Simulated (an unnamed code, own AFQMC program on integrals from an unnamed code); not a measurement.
# The silver atom (quartet): AFQMC on the coupled-cluster ladder, def2-TZVPP

Aim: compute the silver atom (quartet) with auxiliary-field quantum Monte Carlo on the same integrals as coupled cluster, and set the energies side by side.

The runs use the unnamed code, Gaussian basis, and an in-house AFQMC program on its integrals; all values are calculated; def2-TZVPP, frozen cores.

To be run: PBE (unrestricted); CCSD(T) on ROHF; r2SCAN (unrestricted); PBE0 (unrestricted); B3LYP (unrestricted); CCSDT(Q) on ROHF; wB97M-V (unrestricted); B2PLYP (unrestricted); Phaseless AFQMC, CISD trial on ROHF; CCSD(T) on UHF; CCSDT(Q) on UHF; CCSD(T) on UHF; Phaseless AFQMC, CISD trial on UHF.

## 1. The atom

A free atom, in its lowest state of this spin that the program finds. No spin-orbit coupling is included. Elements past krypton take def2 core potentials.

1 atom, charge 0, spin multiplicity 4.

## 2. PBE (unrestricted)

The input, in.yaml:

```yaml
crystal:
  periodic: [false, false, false]
  atoms:
    - {symbol: Ag, position_ang: [0.000000, 0.000000, 0.000000]}
basis:
  gaussian: {orbitals: def2-TZVPP}
magnetization: {spin_polarized: true, initial_magnetization: 3}
hamiltonian: {xc: {name: PBE}}
output: {orbitals: {seedname: orbitals}}
```

Launch:

```bash
dft run in.yaml --threads 1 --pin off --events-out ev --progress --plain --max-ram 5632MiB --backend cpu
```

The log of the run:

```text
Functional definition: PBE
  name "PBE"
  cite "Perdew, Burke & Ernzerhof, Phys. Rev. Lett. 77, 3865 (1996) doi:10.1103/PhysRevLett.77.3865"
  parent pbe
  parameter kappa = 0.804
  parameter beta = 0.06672455060314922
  exchange = pbe_x(kappa = kappa, mu = beta*pi^2/3)
  correlation = pbe_c(beta = beta)
344 factors; their error is unknown
mean field evaluation 1: about -3991.6466 eV, gradient 9.2e0 eV
mean field evaluation 2: about -3991.2210 eV, gradient 1.8e1 eV
mean field evaluation 4: about -3991.9248 eV, gradient 7.0e0 eV
mean field evaluation 8: about -3992.1077 eV, gradient 5.8e0 eV
mean field evaluation 16: about -3992.1690 eV, gradient 7.2e-5 eV
mean field evaluation 32: about -3991.5220 eV, gradient 1.3e1 eV
mean field evaluation 64: about -3992.1671 eV, gradient 1.5e-1 eV
mean field evaluation 96: about -3992.1690 eV, gradient 7.5e-2 eV
mean field evaluation 128: about -3991.8646 eV, gradient 1.4e0 eV
mean field evaluation 160: about -3991.9345 eV, gradient 7.6e0 eV
mean field evaluation 192: about -3992.1230 eV, gradient 2.0e0 eV
mean field -3992.16898689 eV, -146.7095042789 hartree, gradient 4.5e-6 eV, S^2 3.750938; 15 other end points of the search recorded, 0 dependent functions left out
reference -3992.16901746 eV, -146.7095054025 hartree; 11, 8 occupied and 45, 48 virtual orbitals, 344 factors
Total energy: -3992.16901746 eV, -146.7095054025 hartree
```

Wall time 8 s (1 thread of AMD EPYC 7R13 (Zen 3), shared host); peak memory 1.5 GiB.

From the report: ⟨S²⟩ of the determinant 3.751 (pure quartet: 3.75).

## 3. CCSD(T) on ROHF

The input, in.yaml:

```yaml
crystal:
  periodic: [false, false, false]
  atoms:
    - {symbol: Ag, position_ang: [0.000000, 0.000000, 0.000000]}
basis:
  gaussian: {orbitals: def2-TZVPP}
magnetization: {spin_polarized: false, initial_magnetization: 3}
correlation: {method: ccsd_t, electrons: outside_noble_gas, hamiltonian_folder: ham}
```

Launch:

```bash
dft run in.yaml --threads 1 --pin off --events-out ev --progress --plain --max-ram 16896MiB --backend cuda --devices 0, --max-vram 18GiB
```

The log of the run, shortened:

```text
Functional definition: HF
  name "HF"
  cite "Fock, Z. Phys. 61, 126 (1930) doi:10.1007/BF01340294"
  parent pbe
[...]
395 factors; integrals over basis functions are off by at most 2.0e-4 eV
[...]
mean field -3970.13681923 eV, -145.8998370512 hartree, gradient 7.7e-6 eV, S^2 3.750000; 18 other end points of the search recorded, 0 dependent functions left out
[...]
determinant -3970.13681923 eV, -145.8998370512 hartree, with singles and doubles -3978.49045508 eV, -146.2068275065 hartree
determinant -3970.04257193 eV, -145.8963735268 hartree, with singles and doubles -3978.41163097 eV, -146.2039307739 hartree
determinant -3969.75759446 eV, -145.8859007979 hartree, with singles and doubles -3978.13841753 eV, -146.1938903653 hartree
determinant -3970.13681923 eV, -145.8998370512 hartree, with singles and doubles -3978.49303353 eV, -146.2069222629 hartree
determinant -3970.04257193 eV, -145.8963735268 hartree, with singles and doubles -3978.41478615 eV, -146.2040467245 hartree
determinant -3969.75759446 eV, -145.8859007979 hartree, with singles and doubles -3978.14157802 eV, -146.1940065111 hartree
4 core orbitals not correlated: weight in the atoms' cores, before any rotation towards them, 1.000 or more for the frozen orbitals, at most 0.000 for the correlated occupied ones
reference -3970.13681923 eV, -145.8998370512 hartree; 7, 4 occupied and 45, 48 virtual orbitals, 395 factors
second order -8.71782488 eV of doubles, -0.01227952 eV of singles
cycle   1  -8.35621515 eV  change   -8.5e-7 eV  update   2.0e-6
perturbative correction -0.24794551 eV, -0.0091118294 hartree
Total energy: -3978.74097989 eV, -146.2160341234 hartree
```

It took 11 s on 1 × NVIDIA H100 80GB HBM3 with 1 thread of AMD EPYC 7R13 (Zen 3), shared host; peak host memory 1.5 GiB.

From the report: correlation -8.6042 eV; T1 0.012; largest double amplitude 0.03.

This run also writes the integrals to the folder ham.

## 4. r2SCAN (unrestricted)

The input, in.yaml:

```yaml
crystal:
  periodic: [false, false, false]
  atoms:
    - {symbol: Ag, position_ang: [0.000000, 0.000000, 0.000000]}
basis:
  gaussian: {orbitals: def2-TZVPP}
magnetization: {spin_polarized: true, initial_magnetization: 3}
hamiltonian: {xc: {name: r2SCAN}}
```

Launch:

```bash
dft run in.yaml --threads 1 --pin off --events-out ev --progress --plain --max-ram 5632MiB --backend cpu
```

The log of the run, shortened:

```text
Functional definition: r2SCAN
  name "r2SCAN"
  cite "Furness, Kaplan, Ning, Perdew & Sun, J. Phys. Chem. Lett. 11, 8208 (2020) doi:10.1021/acs.jpclett.0c02405"
  cite "Furness, Kaplan, Ning, Perdew & Sun, J. Phys. Chem. Lett. 11, 9248 (2020) doi:10.1021/acs.jpclett.0c03077"
  parent r2scan
[...]
344 factors; their error is unknown
[...]
mean field -3993.36936949 eV, -146.7536175257 hartree, gradient 7.0e-6 eV, S^2 3.752299; 15 other end points of the search recorded, 0 dependent functions left out
reference -3993.36938452 eV, -146.7536180780 hartree; 11, 8 occupied and 45, 48 virtual orbitals, 344 factors
Total energy: -3993.36938452 eV, -146.7536180780 hartree
```

It took 14 s on 1 thread of AMD EPYC 7R13 (Zen 3), shared host; peak memory 1.5 GiB.

From the report: ⟨S²⟩ of the determinant 3.752 (pure quartet: 3.75).

## 5. PBE0 (unrestricted)

in.yaml: that of step 4 with these lines changed.

```diff
@@ -7,2 +7,3 @@
 magnetization: {spin_polarized: true, initial_magnetization: 3}
-hamiltonian: {xc: {name: r2SCAN}}
+hamiltonian: {xc: {name: PBE0}}
+output: {orbitals: {seedname: orbitals}}
```

Same command.

The log of the run, shortened:

```text
Functional definition: PBE0
  name "PBE0"
  cite "Adamo & Barone, J. Chem. Phys. 110, 6158 (1999) doi:10.1063/1.478522"
  cite "Perdew, Burke & Ernzerhof, Phys. Rev. Lett. 77, 3865 (1996) doi:10.1103/PhysRevLett.77.3865"
  parent pbe
[...]
386 factors; their error is unknown
[...]
mean field -3991.92462947 eV, -146.7005243092 hartree, gradient 2.9e-6 eV, S^2 3.751192; 12 other end points of the search recorded, 0 dependent functions left out
reference -3991.92465231 eV, -146.7005251486 hartree; 11, 8 occupied and 45, 48 virtual orbitals, 386 factors
Total energy: -3991.92465231 eV, -146.7005251486 hartree
```

It took 6.5 s on 1 thread of AMD EPYC 7R13 (Zen 3), shared host; peak memory 1.5 GiB.

From the report: ⟨S²⟩ of the determinant 3.751 (pure quartet: 3.75).

## 6. B3LYP (unrestricted)

in.yaml: that of step 5 with these lines changed.

```diff
@@ -7,3 +7,2 @@
 magnetization: {spin_polarized: true, initial_magnetization: 3}
-hamiltonian: {xc: {name: PBE0}}
-output: {orbitals: {seedname: orbitals}}
+hamiltonian: {xc: {name: B3LYP}}
```

The command is unchanged.

The log of the run, shortened:

```text
Functional definition: B3LYP
  name "B3LYP"
  cite "Stephens, Devlin, Chabalowski & Frisch, J. Phys. Chem. 98, 11623 (1994) doi:10.1021/j100096a001"
  cite "Becke, Phys. Rev. A 38, 3098 (1988) doi:10.1103/PhysRevA.38.3098"
  cite "Lee, Yang & Parr, Phys. Rev. B 37, 785 (1988) doi:10.1103/PhysRevB.37.785"
  cite "Vosko, Wilk & Nusair, Can. J. Phys. 58, 1200 (1980) doi:10.1139/p80-159"
[...]
362 factors; their error is unknown
[...]
mean field -3993.46738353 eV, -146.7572194753 hartree, gradient 1.2e-5 eV, S^2 3.750654; 12 other end points of the search recorded, 0 dependent functions left out
reference -3993.46754283 eV, -146.7572253296 hartree; 11, 8 occupied and 45, 48 virtual orbitals, 362 factors
Total energy: -3993.46754283 eV, -146.7572253296 hartree
```

Wall time 7.5 s (1 thread of AMD EPYC 7R13 (Zen 3), shared host); peak memory 1.5 GiB.

From the report: ⟨S²⟩ of the determinant 3.751 (pure quartet: 3.75).

## 7. CCSDT(Q) on ROHF

The input, in.yaml:

```yaml
crystal:
  periodic: [false, false, false]
  atoms:
    - {symbol: Ag, position_ang: [0.000000, 0.000000, 0.000000]}
basis:
  gaussian: {orbitals: def2-TZVPP}
magnetization: {spin_polarized: false, initial_magnetization: 3}
correlation: {method: ccsdt_q, electrons: outside_noble_gas}
```

Launch:

```bash
dft run in.yaml --threads 1 --pin off --events-out ev --progress --plain --max-ram 16896MiB --backend cuda --devices 0, --max-vram 18GiB
```

The log of the run, shortened:

```text
Functional definition: HF
  name "HF"
  cite "Fock, Z. Phys. 61, 126 (1930) doi:10.1007/BF01340294"
  parent pbe
[...]
600 factors; integrals over basis functions are off by at most 3.2e-8 eV
[...]
mean field -3970.13683153 eV, -145.8998375032 hartree, gradient 6.2e-6 eV, S^2 3.750000; 18 other end points of the search recorded, 0 dependent functions left out
[...]
determinant -3970.13683153 eV, -145.8998375032 hartree, with singles and doubles -3978.49048126 eV, -146.2068284685 hartree
determinant -3970.04258411 eV, -145.8963739747 hartree, with singles and doubles -3978.41165691 eV, -146.2039317273 hartree
determinant -3969.75760639 eV, -145.8859012365 hartree, with singles and doubles -3978.13844335 eV, -146.1938913142 hartree
determinant -3970.13683153 eV, -145.8998375032 hartree, with singles and doubles -3978.49305937 eV, -146.2069232125 hartree
determinant -3970.04258411 eV, -145.8963739747 hartree, with singles and doubles -3978.41481200 eV, -146.2040476747 hartree
determinant -3969.75760639 eV, -145.8859012365 hartree, with singles and doubles -3978.14160364 eV, -146.1940074525 hartree
4 core orbitals not correlated: weight in the atoms' cores, before any rotation towards them, 1.000 or more for the frozen orbitals, at most 0.000 for the correlated occupied ones
reference -3970.13683153 eV, -145.8998375032 hartree; 7, 4 occupied and 45, 48 virtual orbitals, 600 factors
second order -8.71784722 eV of doubles, -0.01227952 eV of singles
cycle   1  -8.23776855 eV  change    4.9e-1 eV  update   5.5e-2
[...]
cycle  22  -8.65920432 eV  change    3.4e-7 eV  update   9.5e-7
perturbative correction -0.03547638 eV, -0.0013037328 hartree
Total energy: -3978.83151222 eV, -146.2193611252 hartree
```

It took 27 s on 1 × NVIDIA H100 80GB HBM3 with 1 thread of AMD EPYC 7R13 (Zen 3), shared host; peak host memory 1.5 GiB.

From the report: correlation -8.6947 eV; T1 0.012; largest double amplitude 0.36.

## 8. wB97M-V (unrestricted)

The input, in.yaml:

```yaml
crystal:
  periodic: [false, false, false]
  atoms:
    - {symbol: Ag, position_ang: [0.000000, 0.000000, 0.000000]}
basis:
  gaussian: {orbitals: def2-TZVPP}
magnetization: {spin_polarized: true, initial_magnetization: 3}
hamiltonian: {xc: {name: wB97M-V}}
output: {orbitals: {seedname: orbitals}}
```

Launch:

```bash
dft run in.yaml --threads 1 --pin off --events-out ev --progress --plain --max-ram 5632MiB --backend cpu
```

The log of the run, shortened:

```text
Functional definition: wB97M-V
  name "wB97M-V"
  cite "Mardirossian & Head-Gordon, J. Chem. Phys. 144, 214110 (2016) doi:10.1063/1.4952647"
  cite "Becke, J. Chem. Phys. 107, 8554 (1997) doi:10.1063/1.475007"
  cite "Vydrov & Van Voorhis, J. Chem. Phys. 133, 244103 (2010) doi:10.1063/1.3521275"
  # Of w^i u^j: cxij and so on, Table III.
[...]
  gx(w, u) = 1 - cx + cx01*u + cx10*w
  gss(w, u) = css00 + css04*u^4 + css10*w + css20*w^2 + css43*w^4*u^3
  gos(w, u) = cos00 + cos10*w + (cos20 + cos21*u)*w^2 + (cos60 + cos61*u)*w^6
[...]
      + integral(e_c_pw_mod_opposite_spin*gos(b97_w_opposite, b97_u_opposite)) + vv10(b, c)
357 factors; their error is unknown
69 factors; integrals over basis functions are off by at most 2.3e-5 eV
[...]
mean field -3990.07823146 eV, -146.6326704341 hartree, gradient 4.9e-6 eV, S^2 3.750727; 8 other end points of the search recorded, 0 dependent functions left out
reference -3990.07825942 eV, -146.6326714614 hartree; 11, 8 occupied and 45, 48 virtual orbitals, 357 factors
Total energy: -3990.07825942 eV, -146.6326714614 hartree
```

Wall time 11 s (1 thread of AMD EPYC 7R13 (Zen 3), shared host); peak memory 1.5 GiB.

From the report: ⟨S²⟩ of the determinant 3.751 (pure quartet: 3.75).

## 9. B2PLYP (unrestricted)

in.yaml: that of step 8 with these lines changed.

```diff
@@ -7,3 +7,3 @@
 magnetization: {spin_polarized: true, initial_magnetization: 3}
-hamiltonian: {xc: {name: wB97M-V}}
-output: {orbitals: {seedname: orbitals}}
+hamiltonian: {xc: {name: B2PLYP}}
+correlation: {electrons: outside_noble_gas}
```

Same command.

The log of the run, shortened:

```text
Functional definition: B2PLYP
  name "B2PLYP"
  cite "Grimme, J. Chem. Phys. 124, 034108 (2006) doi:10.1063/1.2148954"
  cite "Becke, Phys. Rev. A 38, 3098 (1988) doi:10.1103/PhysRevA.38.3098"
  cite "Lee, Yang & Parr, Phys. Rev. B 37, 785 (1988) doi:10.1103/PhysRevB.37.785"
[...]
395 factors; integrals over basis functions are off by at most 2.0e-4 eV
[...]
mean field -3984.65441014 eV, -146.4333486769 hartree, gradient 6.6e-6 eV, S^2 3.751272; 8 other end points of the search recorded, 0 dependent functions left out
4 core orbitals not correlated: weight in the atoms' cores, before any rotation towards them, 0.999 or more for the frozen orbitals, at most 0.000 for the correlated occupied ones
reference -3984.65450916 eV, -146.4333523158 hartree; 7, 4 occupied and 45, 48 virtual orbitals, 395 factors
second order -10.07202321 eV of doubles, -0.00000000 eV of singles
Total energy: -3987.37395543 eV, -146.5332901229 hartree
```

Wall time 5.5 s (1 thread of AMD EPYC 7R13 (Zen 3), shared host); peak memory 1.6 GiB.

From the report: ⟨S²⟩ of the determinant 3.751 (pure quartet: 3.75).

## 10. Phaseless AFQMC, CISD trial on ROHF

It reads the integrals that the CCSD(T) run on this determinant wrote.

Launch:

```bash
afqmc ham --method phaseless --trial cisd --walkers 3400 --populations 20 --least-time 60 --time-step 0.005 --steps-per-block 50 --equilibration-blocks 40 --max-blocks 4000 --target-error 0.0002 --factor-cut 1e-05 --start spin_pure --seed 7248 --release-times 0.24,0.6,1.2,2,3,4.2 --release-step 0.04 --release-every 3 --taylor-order 6
```

The log of the run:

```text
orbitals 52  electrons 7 4  factors 395 of 395
reference energy -145.89983705 Eh
CCSD correlation -0.30708522 Eh in 13 cycles, weight of the determinant in the CISD state 0.9341
energy of the start -146.206928 Eh
 block  time / (1/Eh)  mean weight  energy / Eh
     1     0.250  1.0000  -146.207956
     2     0.500  0.9998  -146.211803
     3     0.750  1.0001  -146.213851
     4     1.000  0.9998  -146.214424
     5     1.250  0.9998  -146.214884
     6     1.500  0.9999  -146.214409
     7     1.750  1.0000  -146.215224
     8     2.000  0.9996  -146.216001
     9     2.250  0.9997  -146.215160
    10     2.500  0.9996  -146.215252
    11     2.750  0.9999  -146.215120
    13     3.250  0.9997  -146.215545
    15     3.750  1.0007  -146.214656
    17     4.250  0.9997  -146.215399
    19     4.750  1.0005  -146.215537
    21     5.250  0.9999  -146.215301
    23     5.750  1.0003  -146.215639
    25     6.250  0.9999  -146.215513
    27     6.750  0.9999  -146.215481
    29     7.250  0.9999  -146.215378
    31     7.750  0.9999  -146.216024
    33     8.250  0.9992  -146.214546
    35     8.750  0.9992  -146.215325
    37     9.250  1.0006  -146.216098
    39     9.750  1.0001  -146.214962
    41    10.250  1.0003  -146.215500
    43    10.750  1.0003  -146.215683
    45    11.250  0.9998  -146.215969
    47    11.750  1.0001  -146.215937
    49    12.250  0.9999  -146.215676
    51    12.750  1.0001  -146.216221
    53    13.250  1.0000  -146.214656
    55    13.750  1.0000  -146.215474
    57    14.250  0.9997  -146.215546
    59    14.750  1.0000  -146.215141
    61    15.250  1.0001  -146.215312
    63    15.750  1.0001  -146.215261
    65    16.250  1.0001  -146.215481
    67    16.750  1.0001  -146.214707
    69    17.250  1.0004  -146.215415
    71    17.750  1.0007  -146.216732
    73    18.250  1.0001  -146.214677
    75    18.750  1.0000  -146.215185
    77    19.250  0.9992  -146.215947
    79    19.750  0.9995  -146.216072
    81    20.250  0.9999  -146.215661
    83    20.750  0.9995  -146.216118
    85    21.250  1.0001  -146.215661
    87    21.750  1.0002  -146.214526
    89    22.250  0.9997  -146.215383
error from the spread of 20 populations
released: time / (1/Eh)  energy / Eh  error  mean overlap
  0.24  -146.215719  0.000097  0.9954
  0.60  -146.215852  0.000140  0.9881
  1.20  -146.215944  0.000128  0.9766
  2.00  -146.215804  0.000163  0.9707
  3.00  -146.215967  0.000277  0.9668
  4.20  -146.215853  0.000428  0.9503
energy -146.215471 +/- 0.000107 Eh
```

Energy -3978.7257 ± 0.0029 eV. Caveats: constraint bias not in the error.

## 11. CCSD(T) on UHF

The input, in.yaml:

```yaml
crystal:
  periodic: [false, false, false]
  atoms:
    - {symbol: Ag, position_ang: [0.000000, 0.000000, 0.000000]}
basis:
  gaussian: {orbitals: def2-TZVPP}
magnetization: {spin_polarized: true, initial_magnetization: 3}
correlation: {method: ccsd_t, electrons: outside_noble_gas, hamiltonian_folder: ham}
```

Launch:

```bash
dft run in.yaml --threads 1 --pin off --events-out ev --progress --plain --max-ram 16896MiB --backend cuda --devices 0, --max-vram 18GiB
```

The log of the run, shortened:

```text
Functional definition: HF
  name "HF"
  cite "Fock, Z. Phys. 61, 126 (1930) doi:10.1007/BF01340294"
  parent pbe
[...]
395 factors; integrals over basis functions are off by at most 2.0e-4 eV
[...]
mean field -3970.25445137 eV, -145.9041599527 hartree, gradient 8.2e-6 eV, S^2 3.753124; 15 other end points of the search recorded, 0 dependent functions left out
determinant -3970.25445137 eV, -145.9041599527 hartree, with singles and doubles -3978.57474058 eV, -146.2099249417 hartree
determinant -3970.16387514 eV, -145.9008313375 hartree, with singles and doubles -3978.49460598 eV, -146.2069800494 hartree
determinant -3969.87994075 eV, -145.8903969411 hartree, with singles and doubles -3978.22033785 eV, -146.1969008813 hartree
determinant -3970.25445137 eV, -145.9041599527 hartree, with singles and doubles -3978.57677212 eV, -146.2099995991 hartree
determinant -3970.16387514 eV, -145.9008313375 hartree, with singles and doubles -3978.49712141 eV, -146.2070724895 hartree
determinant -3969.87994075 eV, -145.8903969411 hartree, with singles and doubles -3978.22284305 eV, -146.1969929457 hartree
4 core orbitals not correlated: weight in the atoms' cores, before any rotation towards them, 0.999 or more for the frozen orbitals, at most 0.000 for the correlated occupied ones
reference -3970.25445137 eV, -145.9041599527 hartree; 7, 4 occupied and 45, 48 virtual orbitals, 395 factors
second order -8.69199397 eV of doubles, -0.00000000 eV of singles
cycle   1  -8.32232156 eV  change   -8.1e-7 eV  update   1.8e-6
perturbative correction -0.24570519 eV, -0.0090294994 hartree
Total energy: -3978.82247812 eV, -146.2190291283 hartree
```

Run time: 7.5 s. Hardware: 1 × NVIDIA H100 80GB HBM3 with 1 thread of AMD EPYC 7R13 (Zen 3), shared host; peak host memory 1.6 GiB.

From the report: ⟨S²⟩ of the determinant 3.753 (pure quartet: 3.75); correlation -8.5680 eV; T1 0.011; largest double amplitude 0.03.

This run also writes the integrals to the folder ham.

## 12. CCSDT(Q) on UHF

The input, in.yaml:

```yaml
crystal:
  periodic: [false, false, false]
  atoms:
    - {symbol: Ag, position_ang: [0.000000, 0.000000, 0.000000]}
basis:
  gaussian: {orbitals: def2-TZVPP}
magnetization: {spin_polarized: true, initial_magnetization: 3}
correlation: {method: ccsdt_q, electrons: outside_noble_gas}
```

Same command.

The log of the run, shortened:

```text
Functional definition: HF
  name "HF"
  cite "Fock, Z. Phys. 61, 126 (1930) doi:10.1007/BF01340294"
  parent pbe
[...]
600 factors; integrals over basis functions are off by at most 3.2e-8 eV
[...]
mean field -3970.25446380 eV, -145.9041604095 hartree, gradient 7.3e-6 eV, S^2 3.753124; 15 other end points of the search recorded, 0 dependent functions left out
determinant -3970.25446380 eV, -145.9041604095 hartree, with singles and doubles -3978.57476658 eV, -146.2099258968 hartree
determinant -3970.16388747 eV, -145.9008317907 hartree, with singles and doubles -3978.49463190 eV, -146.2069810020 hartree
determinant -3969.87995278 eV, -145.8903973835 hartree, with singles and doubles -3978.22036372 eV, -146.1969018322 hartree
determinant -3970.25446380 eV, -145.9041604095 hartree, with singles and doubles -3978.57679805 eV, -146.2100005520 hartree
determinant -3970.16388747 eV, -145.9008317907 hartree, with singles and doubles -3978.49714722 eV, -146.2070734382 hartree
determinant -3969.87995278 eV, -145.8903973835 hartree, with singles and doubles -3978.22287322 eV, -146.1969940545 hartree
4 core orbitals not correlated: weight in the atoms' cores, before any rotation towards them, 0.999 or more for the frozen orbitals, at most 0.000 for the correlated occupied ones
reference -3970.25446380 eV, -145.9041604095 hartree; 7, 4 occupied and 45, 48 virtual orbitals, 600 factors
second order -8.69201624 eV of doubles, -0.00000000 eV of singles
cycle   1  -8.20515103 eV  change    4.9e-1 eV  update   5.5e-2
[...]
cycle  26  -8.58540862 eV  change   -6.1e-7 eV  update   2.5e-7
perturbative correction -0.01016908 eV, -0.0003737067 hartree
Total energy: -3978.85004150 eV, -146.2200420636 hartree
```

Run time: 6.5 s. Hardware: 1 × NVIDIA H100 80GB HBM3 with 1 thread of AMD EPYC 7R13 (Zen 3), shared host; peak host memory 1.6 GiB.

From the report: ⟨S²⟩ of the determinant 3.753 (pure quartet: 3.75); correlation -8.5956 eV; T1 0.011; largest double amplitude 0.16.

[end of part 1 of 2]
